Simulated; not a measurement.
# Cd²⁺ in [Kr] 4d10: an all-electron calculation

Aim: the levels, the sizes of the orbitals and the parts of the energy of the cadmium ion Cd2+.

The numbers are computed with a radial shooting solver on a logarithmic mesh, Libxc functionals (Dirac Kohn-Sham, PBE, spin-unpolarised, spherical densities, finite nucleus), except any that are marked as measured or tabulated.

### Step 1. The system

```
element            : cadmium (Z = 48)
charge             : +2
electrons          : 46
configuration      : [Kr] 4d10
nuclear rms radius : 4.6087 fm
```

The outer shells:

Cd²⁺
```
[Kr] core
4d [↑↓][↑↓][↑↓][↑↓][↑↓]
```

### Step 2. The calculation

The run's settings:

```text
Z 48
configuration [Kr] 4d10 5s0 5p0 4f0 5d0
relativity Dirac
functional pbe,pbe
spin unpolarised
j_filling energy
nucleus finite rms 4.6087 fm
c 137.035999084
```

Started as:

```
python run_ks.py task.json out
```

All runs below come from this command, one after another.

**Question.** What will this run give?

**Answer**, as computed:

```
                        quantity                   value
                    total energy     -5594.93839 hartree
exchange-correlation share of it                  2.76 %
                            −T/E                  1.0486
          highest occupied level       4d5/2, -30.153 eV
    most extended occupied level  4d5/2, <r> = 1.26 bohr
 radius at density 0.001 e/bohr³               3.24 bohr
    maxima of the radial density                       4
         ionisation energy, NIST         37.47 (exp.) eV
```

**Reading.** The radial density shows 4 maxima for 4 occupied principal shells. −T/E is 1.049: with relativity the kinetic term as defined here no longer equals −E. The top level binds by 30.153 eV, 80 % of the NIST ionisation energy of 37.47 eV; the potential of a semilocal functional falls off too fast, so its top eigenvalue is too shallow. 

**Sources of the measured values.**

From NIST: ionisation energy of Cd²⁺ 37.468 ± 0.006 eV.

Timing: the run behind this took 0.12 s of wall time on one thread of Arm Neoverse V2. The host was shared, so the time is rough.
